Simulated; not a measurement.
**TiH+ (quintet): RPA-PBE over a scan of the distance Ti1–H2, def2-TZVPP**

How well do these functionals follow the top wave-function level for TiH+ (quintet) over a scan of the distance Ti1–H2?

Method: def2-TZVPP, all electrons in the functionals, frozen cores in the correlation of double hybrids and RPA; program: unnamed code, Gaussian basis.

Plan: RPA-PBE, at 1.785 Å; 2.018 Å; 2.236 Å; 2.501 Å; 2.678 Å; 3.090 Å; 3.511 Å; 4.226 Å; 4.960 Å; 5.919 Å; 7.545 Å.

49 further runs of the same task are left out: 22 for a known fault of the program, 18 that didn't finish, 9 set aside as unsound or not needed.

## Step 1: What is computed

The geometry derives from a PBE0/def2-TZVP stationary point (not a proven minimum). One bond is set to the value named and the two fragments are kept rigid.

2 atoms, charge 1, spin multiplicity 5.

Atoms are counted from 1 here; the program's logs count them from 0.

Bond lengths: Ti1–H2 2.236 Å.

No dispersion term is added.

The geometry shown and the zero of energy belong to the point 2.236 Å. The yardstick, FCI, and other wave-function levels (R restricted, U unrestricted, valence and pair active spaces) come from earlier runs.

## Step 2: RPA-PBE, 1.785 Å

File in.yaml:

```yaml
crystal:
  periodic: [false, false, false]
  atoms:
    - {symbol: Ti, position_ang: [0.000000, 0.000000, 0.000000]}
    - {symbol: H, position_ang: [0.000000, 0.000000, 1.785000]}
basis:
  gaussian: {orbitals: def2-TZVPP}
total_charge: 1
magnetization: {spin_polarized: true, initial_magnetization: 4}
hamiltonian: {xc: {name: PBE}}
correlation: {method: rpa, electrons: outside_noble_gas}
```

On the command line:

```
$ dft run in.yaml --threads 1 --pin off --events-out ev --progress --plain --max-ram 2393MiB
```

Output:

```text
Functional definition: PBE
  name "PBE"
  cite "Perdew, Burke & Ernzerhof, Phys. Rev. Lett. 77, 3865 (1996) doi:10.1103/PhysRevLett.77.3865"
  parent pbe
  parameter kappa = 0.804
  parameter beta = 0.06672455060314922
  exchange = pbe_x(kappa = kappa, mu = beta*pi^2/3)
  correlation = pbe_c(beta = beta)
510 factors; integrals over basis functions are off by at most 1.1e-3 eV
mean field evaluation 1: about -23100.0456 eV, gradient 6.0e1 eV
mean field evaluation 2: about -23100.0391 eV, gradient 6.0e1 eV
mean field evaluation 4: about -23112.1347 eV, gradient 1.1e1 eV
mean field evaluation 8: about -23112.7442 eV, gradient 8.9e-1 eV
mean field evaluation 16: about -23112.7440 eV, gradient 2.8e-3 eV
mean field evaluation 32: about -23112.7556 eV, gradient 8.0e-2 eV
mean field evaluation 64: about -23112.7467 eV, gradient 8.7e-4 eV
mean field evaluation 96: about -23112.7467 eV, gradient 1.7e-2 eV
mean field evaluation 128: about -23112.7570 eV, gradient 1.5e-2 eV
mean field evaluation 160: about -23112.7558 eV, gradient 7.0e-2 eV
mean field evaluation 192: about -23112.6587 eV, gradient 1.3e0 eV
mean field evaluation 224: about -23112.1957 eV, gradient 9.2e0 eV
mean field evaluation 256: about -23112.7469 eV, gradient 3.6e-2 eV
mean field evaluation 288: about -23112.7571 eV, gradient 1.4e-6 eV
mean field -23112.75710843 eV, -849.3781573452 hartree, gradient 1.4e-6 eV, S^2 6.000312; 15 other end points of the search recorded, 0 dependent functions left out
9 core orbitals not correlated: weight in the atoms' cores, before any rotation towards them, 0.999 or more for the frozen orbitals, at most 0.001 for the correlated occupied ones
reference -23092.90681504 eV, -848.6486725182 hartree; 4, 0 occupied and 65, 69 virtual orbitals, 510 factors
Total energy: -23095.99362245 eV, -848.7621105984 hartree
```

It took 41 s on 1 thread of Arm Neoverse V1, shared host.

From the report: ⟨S²⟩ of the determinant 6.000 (pure quintet: 6.00).

## Step 3: RPA-PBE, 2.018 Å

in.yaml: that of step 2 with these lines changed.

```diff
@@ -4,3 +4,3 @@
     - {symbol: Ti, position_ang: [0.000000, 0.000000, 0.000000]}
-    - {symbol: H, position_ang: [0.000000, 0.000000, 1.785000]}
+    - {symbol: H, position_ang: [0.000000, 0.000000, 2.018000]}
 basis:
```

Same command.

Output:

```text
Functional definition: PBE
  name "PBE"
  cite "Perdew, Burke & Ernzerhof, Phys. Rev. Lett. 77, 3865 (1996) doi:10.1103/PhysRevLett.77.3865"
  parent pbe
  parameter kappa = 0.804
  parameter beta = 0.06672455060314922
  exchange = pbe_x(kappa = kappa, mu = beta*pi^2/3)
  correlation = pbe_c(beta = beta)
508 factors; integrals over basis functions are off by at most 1.2e-3 eV
mean field evaluation 1: about -23097.3100 eV, gradient 6.4e1 eV
mean field evaluation 2: about -23097.3033 eV, gradient 6.4e1 eV
mean field evaluation 4: about -23112.5485 eV, gradient 8.7e0 eV
mean field evaluation 8: about -23112.9458 eV, gradient 1.1e0 eV
mean field evaluation 16: about -23112.9469 eV, gradient 1.4e-3 eV
mean field evaluation 32: about -23112.9782 eV, gradient 1.1e-3 eV
mean field evaluation 64: about -23112.8158 eV, gradient 8.5e-2 eV
mean field evaluation 96: about -23112.9469 eV, gradient 1.8e-6 eV
mean field evaluation 128: about -23112.9439 eV, gradient 1.4e0 eV
mean field evaluation 160: about -23112.8528 eV, gradient 6.5e-1 eV
mean field evaluation 192: about -23112.9528 eV, gradient 6.0e-1 eV
mean field evaluation 224: about -23112.9584 eV, gradient 2.2e-1 eV
mean field evaluation 256: about -23112.7098 eV, gradient 4.9e0 eV
mean field evaluation 288: about -23112.9754 eV, gradient 2.1e-1 eV
mean field -23112.97817276 eV, -849.3862813098 hartree, gradient 4.4e-6 eV, S^2 6.000318; 17 other end points of the search recorded, 0 dependent functions left out
9 core orbitals not correlated: weight in the atoms' cores, before any rotation towards them, 1.000 or more for the frozen orbitals, at most 0.000 for the correlated occupied ones
reference -23093.20158297 eV, -848.6595050399 hartree; 4, 0 occupied and 65, 69 virtual orbitals, 508 factors
Total energy: -23096.28980632 eV, -848.7729951548 hartree
```

Wall time 35 s (1 thread of Arm Neoverse V1, shared host).

From the report: ⟨S²⟩ of the determinant 6.000 (pure quintet: 6.00).

## Step 4: RPA-PBE, 2.236 Å

in.yaml: that of step 3 with these lines changed.

```diff
@@ -4,3 +4,3 @@
     - {symbol: Ti, position_ang: [0.000000, 0.000000, 0.000000]}
-    - {symbol: H, position_ang: [0.000000, 0.000000, 2.018000]}
+    - {symbol: H, position_ang: [0.000000, 0.000000, 2.235600]}
 basis:
```

The command is unchanged.

Output:

```text
Functional definition: PBE
  name "PBE"
  cite "Perdew, Burke & Ernzerhof, Phys. Rev. Lett. 77, 3865 (1996) doi:10.1103/PhysRevLett.77.3865"
  parent pbe
  parameter kappa = 0.804
  parameter beta = 0.06672455060314922
  exchange = pbe_x(kappa = kappa, mu = beta*pi^2/3)
  correlation = pbe_c(beta = beta)
506 factors; integrals over basis functions are off by at most 1.3e-3 eV
mean field evaluation 1: about -23092.2742 eV, gradient 7.1e1 eV
mean field evaluation 2: about -23092.2685 eV, gradient 7.1e1 eV
mean field evaluation 4: about -23112.8455 eV, gradient 4.4e0 eV
mean field evaluation 8: about -23112.9731 eV, gradient 8.9e-1 eV
mean field evaluation 16: about -23112.9737 eV, gradient 4.1e-3 eV
mean field evaluation 32: about -23113.0247 eV, gradient 7.8e-3 eV
mean field evaluation 64: about -23111.7847 eV, gradient 1.3e1 eV
mean field evaluation 96: about -23112.9822 eV, gradient 6.3e-5 eV
mean field evaluation 128: about -23112.8821 eV, gradient 1.8e-6 eV
mean field evaluation 160: about -23113.0107 eV, gradient 1.6e-1 eV
mean field evaluation 192: about -23113.0194 eV, gradient 4.2e-2 eV
mean field evaluation 224: about -23112.9848 eV, gradient 1.0e0 eV
mean field evaluation 256: about -23112.9822 eV, gradient 1.7e-2 eV
mean field evaluation 288: about -23113.0022 eV, gradient 1.4e-2 eV
mean field -23113.02475076 eV, -849.3879930197 hartree, gradient 7.2e-8 eV, S^2 6.000326; 15 other end points of the search recorded, 0 dependent functions left out
9 core orbitals not correlated: weight in the atoms' cores, before any rotation towards them, 1.000 or more for the frozen orbitals, at most 0.000 for the correlated occupied ones
reference -23093.29247188 eV, -848.6628451458 hartree; 4, 0 occupied and 65, 69 virtual orbitals, 506 factors
Total energy: -23096.39342953 eV, -848.7768032374 hartree
```

Run time: 47 s. Hardware: 1 thread of Arm Neoverse V1, shared host.

From the report: ⟨S²⟩ of the determinant 6.000 (pure quintet: 6.00).

## Step 5: RPA-PBE, 2.501 Å

in.yaml: that of step 4 with these lines changed.

```diff
@@ -4,3 +4,3 @@
     - {symbol: Ti, position_ang: [0.000000, 0.000000, 0.000000]}
-    - {symbol: H, position_ang: [0.000000, 0.000000, 2.235600]}
+    - {symbol: H, position_ang: [0.000000, 0.000000, 2.501000]}
 basis:
```

Launched as before.

Output:

```text
Functional definition: PBE
  name "PBE"
  cite "Perdew, Burke & Ernzerhof, Phys. Rev. Lett. 77, 3865 (1996) doi:10.1103/PhysRevLett.77.3865"
  parent pbe
  parameter kappa = 0.804
  parameter beta = 0.06672455060314922
  exchange = pbe_x(kappa = kappa, mu = beta*pi^2/3)
  correlation = pbe_c(beta = beta)
504 factors; integrals over basis functions are off by at most 9.5e-4 eV
mean field evaluation 1: about -23086.0519 eV, gradient 7.5e1 eV
mean field evaluation 2: about -23086.0475 eV, gradient 7.5e1 eV
mean field evaluation 4: about -23110.5446 eV, gradient 2.2e1 eV
mean field evaluation 8: about -23112.9132 eV, gradient 2.9e0 eV
mean field evaluation 16: about -23112.9453 eV, gradient 1.2e-3 eV
mean field evaluation 32: about -23112.9488 eV, gradient 8.7e-1 eV
mean field evaluation 64: about -23112.9972 eV, gradient 4.7e-2 eV
mean field evaluation 96: about -23112.8696 eV, gradient 1.0e-4 eV
mean field evaluation 128: about -23112.9833 eV, gradient 1.0e-3 eV
mean field evaluation 160: about -23112.2465 eV, gradient 6.7e0 eV
mean field evaluation 192: about -23112.9972 eV, gradient 1.1e-1 eV
mean field evaluation 224: about -23112.9912 eV, gradient 3.2e-2 eV
mean field evaluation 256: about -23112.9051 eV, gradient 6.1e-1 eV
mean field evaluation 288: about -23112.9978 eV, gradient 8.1e-2 eV
mean field evaluation 320: about -23112.9959 eV, gradient 6.6e-1 eV
mean field evaluation 352: about -23112.9979 eV, gradient 2.8e-2 eV
mean field evaluation 384: about -23112.9913 eV, gradient 9.9e-1 eV
mean field evaluation 416: about -23111.9556 eV, gradient 3.1e0 eV
mean field evaluation 448: about -23112.9979 eV, gradient 1.7e-2 eV
mean field evaluation 480: about -23112.9980 eV, gradient 2.0e-2 eV
mean field evaluation 512: about -23109.0098 eV, gradient 1.1e0 eV
mean field evaluation 544: about -23112.8696 eV, gradient 2.9e-3 eV
mean field -23112.99802806 eV, -849.3870109786 hartree, gradient 4.8e-9 eV, S^2 6.000334; 25 other end points of the search recorded, 0 dependent functions left out
9 core orbitals not correlated: weight in the atoms' cores, before any rotation towards them, 1.000 or more for the frozen orbitals, at most 0.000 for the correlated occupied ones
reference -23093.30934262 eV, -848.6634651342 hartree; 4, 0 occupied and 65, 69 virtual orbitals, 504 factors
Total energy: -23096.42356577 eV, -848.7779107239 hartree
```

Wall time 1.8 min (1 thread of Arm Neoverse V1, shared host).

From the report: ⟨S²⟩ of the determinant 6.000 (pure quintet: 6.00).

From 2.236 Å: -0.030 eV.

## Step 6: RPA-PBE, 2.678 Å

in.yaml: that of step 5 with these lines changed.

```diff
@@ -4,3 +4,3 @@
     - {symbol: Ti, position_ang: [0.000000, 0.000000, 0.000000]}
-    - {symbol: H, position_ang: [0.000000, 0.000000, 2.501000]}
+    - {symbol: H, position_ang: [0.000000, 0.000000, 2.678000]}
 basis:
```

Same command.

Output:

```text
Functional definition: PBE
  name "PBE"
  cite "Perdew, Burke & Ernzerhof, Phys. Rev. Lett. 77, 3865 (1996) doi:10.1103/PhysRevLett.77.3865"
  parent pbe
  parameter kappa = 0.804
  parameter beta = 0.06672455060314922
  exchange = pbe_x(kappa = kappa, mu = beta*pi^2/3)
  correlation = pbe_c(beta = beta)
501 factors; integrals over basis functions are off by at most 1.8e-3 eV
mean field evaluation 1: about -23083.8764 eV, gradient 7.6e1 eV
mean field evaluation 2: about -23083.8723 eV, gradient 7.6e1 eV
mean field evaluation 4: about -23109.8277 eV, gradient 2.5e1 eV
mean field evaluation 8: about -23112.7289 eV, gradient 5.9e0 eV
mean field evaluation 16: about -23112.9083 eV, gradient 1.2e-2 eV
mean field evaluation 32: about -23112.9602 eV, gradient 5.6e-2 eV
mean field evaluation 64: about -23112.0821 eV, gradient 1.2e1 eV
mean field evaluation 96: about -23112.8396 eV, gradient 7.3e-7 eV
mean field evaluation 128: about -23112.8394 eV, gradient 9.9e-2 eV
mean field evaluation 160: about -23112.7628 eV, gradient 1.4e0 eV
mean field evaluation 192: about -23112.9628 eV, gradient 2.2e-2 eV
mean field evaluation 224: about -23112.9627 eV, gradient 1.7e-1 eV
mean field evaluation 256: about -23112.9205 eV, gradient 1.5e-1 eV
mean field evaluation 288: about -23112.8412 eV, gradient 3.0e-1 eV
mean field evaluation 320: about -23112.9628 eV, gradient 1.1e-1 eV
mean field evaluation 352: about -23112.6708 eV, gradient 2.9e-1 eV
mean field evaluation 384: about -23112.9629 eV, gradient 8.8e-5 eV
mean field -23112.96290480 eV, -849.3857202226 hartree, gradient 2.5e-9 eV, S^2 6.000337; 15 other end points of the search recorded, 0 dependent functions left out
9 core orbitals not correlated: weight in the atoms' cores, before any rotation towards them, 1.000 or more for the frozen orbitals, at most 0.000 for the correlated occupied ones
reference -23093.29694870 eV, -848.6630096659 hartree; 4, 0 occupied and 65, 69 virtual orbitals, 501 factors
Total energy: -23096.41503733 eV, -848.7775973094 hartree
```

It took 71 s on 1 thread of Arm Neoverse V1, shared host.

From the report: ⟨S²⟩ of the determinant 6.000 (pure quintet: 6.00).

From 2.236 Å: -0.022 eV.

## Step 7: RPA-PBE, 3.090 Å

in.yaml: that of step 6 with these lines changed.

```diff
@@ -4,3 +4,3 @@
     - {symbol: Ti, position_ang: [0.000000, 0.000000, 0.000000]}
-    - {symbol: H, position_ang: [0.000000, 0.000000, 2.678000]}
+    - {symbol: H, position_ang: [0.000000, 0.000000, 3.090000]}
 basis:
```

The command is unchanged.

Output:

```text
Functional definition: PBE
  name "PBE"
  cite "Perdew, Burke & Ernzerhof, Phys. Rev. Lett. 77, 3865 (1996) doi:10.1103/PhysRevLett.77.3865"
  parent pbe
  parameter kappa = 0.804
  parameter beta = 0.06672455060314922
  exchange = pbe_x(kappa = kappa, mu = beta*pi^2/3)
  correlation = pbe_c(beta = beta)
499 factors; integrals over basis functions are off by at most 1.8e-3 eV
mean field evaluation 1: about -23082.2271 eV, gradient 7.6e1 eV
mean field evaluation 2: about -23082.2232 eV, gradient 7.6e1 eV
mean field evaluation 4: about -23109.1604 eV, gradient 2.9e1 eV
mean field evaluation 8: about -23112.3193 eV, gradient 1.1e1 eV
mean field evaluation 16: about -23112.8277 eV, gradient 1.4e-1 eV
mean field evaluation 32: about -23112.8716 eV, gradient 4.4e-2 eV
mean field evaluation 64: about -23112.8293 eV, gradient 3.3e-2 eV
mean field evaluation 96: about -23112.7618 eV, gradient 7.9e-1 eV
mean field evaluation 128: about -23111.4312 eV, gradient 1.3e1 eV
mean field evaluation 160: about -23112.8590 eV, gradient 2.2e-6 eV
mean field evaluation 192: about -23112.8591 eV, gradient 5.9e-7 eV
mean field evaluation 224: about -23112.8729 eV, gradient 2.4e-1 eV
mean field evaluation 256: about -23112.7941 eV, gradient 6.2e-1 eV
mean field evaluation 288: about -23112.8710 eV, gradient 4.0e-1 eV
mean field evaluation 320: about -23112.8569 eV, gradient 3.6e-1 eV
mean field evaluation 352: about -23112.8724 eV, gradient 8.9e-2 eV
mean field evaluation 384: about -23112.8718 eV, gradient 1.9e-2 eV
mean field -23112.87361290 eV, -849.3824388058 hartree, gradient 5.8e-9 eV, S^2 6.000339; 15 other end points of the search recorded, 0 dependent functions left out
9 core orbitals not correlated: weight in the atoms' cores, before any rotation towards them, 1.000 or more for the frozen orbitals, at most 0.000 for the correlated occupied ones
reference -23093.24282125 eV, -848.6610205188 hartree; 4, 0 occupied and 65, 69 virtual orbitals, 499 factors
Total energy: -23096.36363451 eV, -848.7757082908 hartree
```

Run time: 87 s. Hardware: 1 thread of Arm Neoverse V1, shared host.

From the report: ⟨S²⟩ of the determinant 6.000 (pure quintet: 6.00).

From 2.236 Å: +0.030 eV.

## Step 8: RPA-PBE, 3.511 Å

in.yaml: that of step 7 with these lines changed.

```diff
@@ -4,3 +4,3 @@
     - {symbol: Ti, position_ang: [0.000000, 0.000000, 0.000000]}
-    - {symbol: H, position_ang: [0.000000, 0.000000, 3.090000]}
+    - {symbol: H, position_ang: [0.000000, 0.000000, 3.511000]}
 basis:
```

Launched as before.

Output:

```text
Functional definition: PBE
  name "PBE"
  cite "Perdew, Burke & Ernzerhof, Phys. Rev. Lett. 77, 3865 (1996) doi:10.1103/PhysRevLett.77.3865"
  parent pbe
  parameter kappa = 0.804
  parameter beta = 0.06672455060314922
  exchange = pbe_x(kappa = kappa, mu = beta*pi^2/3)
  correlation = pbe_c(beta = beta)
499 factors; integrals over basis functions are off by at most 1.4e-3 eV
mean field evaluation 1: about -23081.8938 eV, gradient 7.6e1 eV
mean field evaluation 2: about -23081.8900 eV, gradient 7.6e1 eV
mean field evaluation 4: about -23108.5988 eV, gradient 3.1e1 eV
mean field evaluation 8: about -23112.4962 eV, gradient 7.1e0 eV
mean field evaluation 16: about -23112.7740 eV, gradient 3.1e-3 eV
mean field evaluation 32: about -23112.8042 eV, gradient 2.1e-2 eV
mean field evaluation 64: about -23112.7740 eV, gradient 3.6e-6 eV
mean field evaluation 96: about -23112.7740 eV, gradient 4.7e-3 eV
mean field evaluation 128: about -23112.6653 eV, gradient 4.6e-2 eV
mean field evaluation 160: about -23112.7921 eV, gradient 9.3e-1 eV
mean field evaluation 192: about -23112.8050 eV, gradient 3.5e-1 eV
mean field evaluation 224: about -23112.7795 eV, gradient 8.9e-1 eV
mean field evaluation 256: about -23112.8036 eV, gradient 3.1e-1 eV
mean field evaluation 288: about -23112.7958 eV, gradient 1.8e-2 eV
mean field evaluation 320: about -23112.6926 eV, gradient 3.5e0 eV
mean field evaluation 352: about -23112.7815 eV, gradient 1.6e0 eV
mean field -23112.80538982 eV, -849.3799316537 hartree, gradient 1.9e-6 eV, S^2 6.000340; 12 other end points of the search recorded, 0 dependent functions left out
9 core orbitals not correlated: weight in the atoms' cores, before any rotation towards them, 1.000 or more for the frozen orbitals, at most 0.000 for the correlated occupied ones
reference -23093.21454918 eV, -848.6599815393 hartree; 4, 0 occupied and 65, 69 virtual orbitals, 499 factors
Total energy: -23096.33037132 eV, -848.7744858910 hartree
```

Wall time 100 s (1 thread of Arm Neoverse V1, shared host).

From the report: ⟨S²⟩ of the determinant 6.000 (pure quintet: 6.00).

From 2.236 Å: +0.063 eV.

## Step 9: RPA-PBE, 4.226 Å

in.yaml: that of step 8 with these lines changed.

```diff
@@ -4,3 +4,3 @@
     - {symbol: Ti, position_ang: [0.000000, 0.000000, 0.000000]}
-    - {symbol: H, position_ang: [0.000000, 0.000000, 3.511000]}
+    - {symbol: H, position_ang: [0.000000, 0.000000, 4.226000]}
 basis:
```

Same command.

Output:

```text
Functional definition: PBE
  name "PBE"
  cite "Perdew, Burke & Ernzerhof, Phys. Rev. Lett. 77, 3865 (1996) doi:10.1103/PhysRevLett.77.3865"
  parent pbe
  parameter kappa = 0.804
  parameter beta = 0.06672455060314922
  exchange = pbe_x(kappa = kappa, mu = beta*pi^2/3)
  correlation = pbe_c(beta = beta)
499 factors; integrals over basis functions are off by at most 1.8e-3 eV
mean field evaluation 1: about -23081.7848 eV, gradient 7.6e1 eV
mean field evaluation 2: about -23081.7809 eV, gradient 7.6e1 eV
mean field evaluation 4: about -23107.2190 eV, gradient 1.2e1 eV
mean field evaluation 8: about -23111.9036 eV, gradient 1.4e1 eV
mean field evaluation 16: about -23112.7316 eV, gradient 7.6e-3 eV
mean field evaluation 32: about -23112.7448 eV, gradient 6.3e-3 eV
mean field evaluation 64: about -23111.9611 eV, gradient 5.2e0 eV
mean field evaluation 96: about -23112.7257 eV, gradient 1.2e-4 eV
mean field evaluation 128: about -23112.6350 eV, gradient 1.7e-6 eV
mean field evaluation 160: about -23112.7316 eV, gradient 2.1e-6 eV
mean field evaluation 192: about -23112.7423 eV, gradient 3.1e-2 eV
mean field evaluation 224: about -23112.7408 eV, gradient 2.5e-1 eV
mean field evaluation 256: about -23112.7152 eV, gradient 4.8e-1 eV
mean field evaluation 288: about -23112.7422 eV, gradient 2.2e-2 eV
mean field evaluation 320: about -23112.7426 eV, gradient 4.8e-3 eV
mean field evaluation 352: about -23112.7447 eV, gradient 9.4e-3 eV
mean field -23112.74482448 eV, -849.3777059185 hartree, gradient 5.5e-10 eV, S^2 6.000341; 12 other end points of the search recorded, 0 dependent functions left out
9 core orbitals not correlated: weight in the atoms' cores, before any rotation towards them, 1.000 or more for the frozen orbitals, at most 0.000 for the correlated occupied ones
reference -23093.21627982 eV, -848.6600451391 hartree; 4, 0 occupied and 65, 69 virtual orbitals, 499 factors
Total energy: -23096.31973372 eV, -848.7740949665 hartree
```

Run time: 87 s. Hardware: 1 thread of Arm Neoverse V1, shared host.

From the report: ⟨S²⟩ of the determinant 6.000 (pure quintet: 6.00).

From 2.236 Å: +0.074 eV.

[end of part 1 of 2]
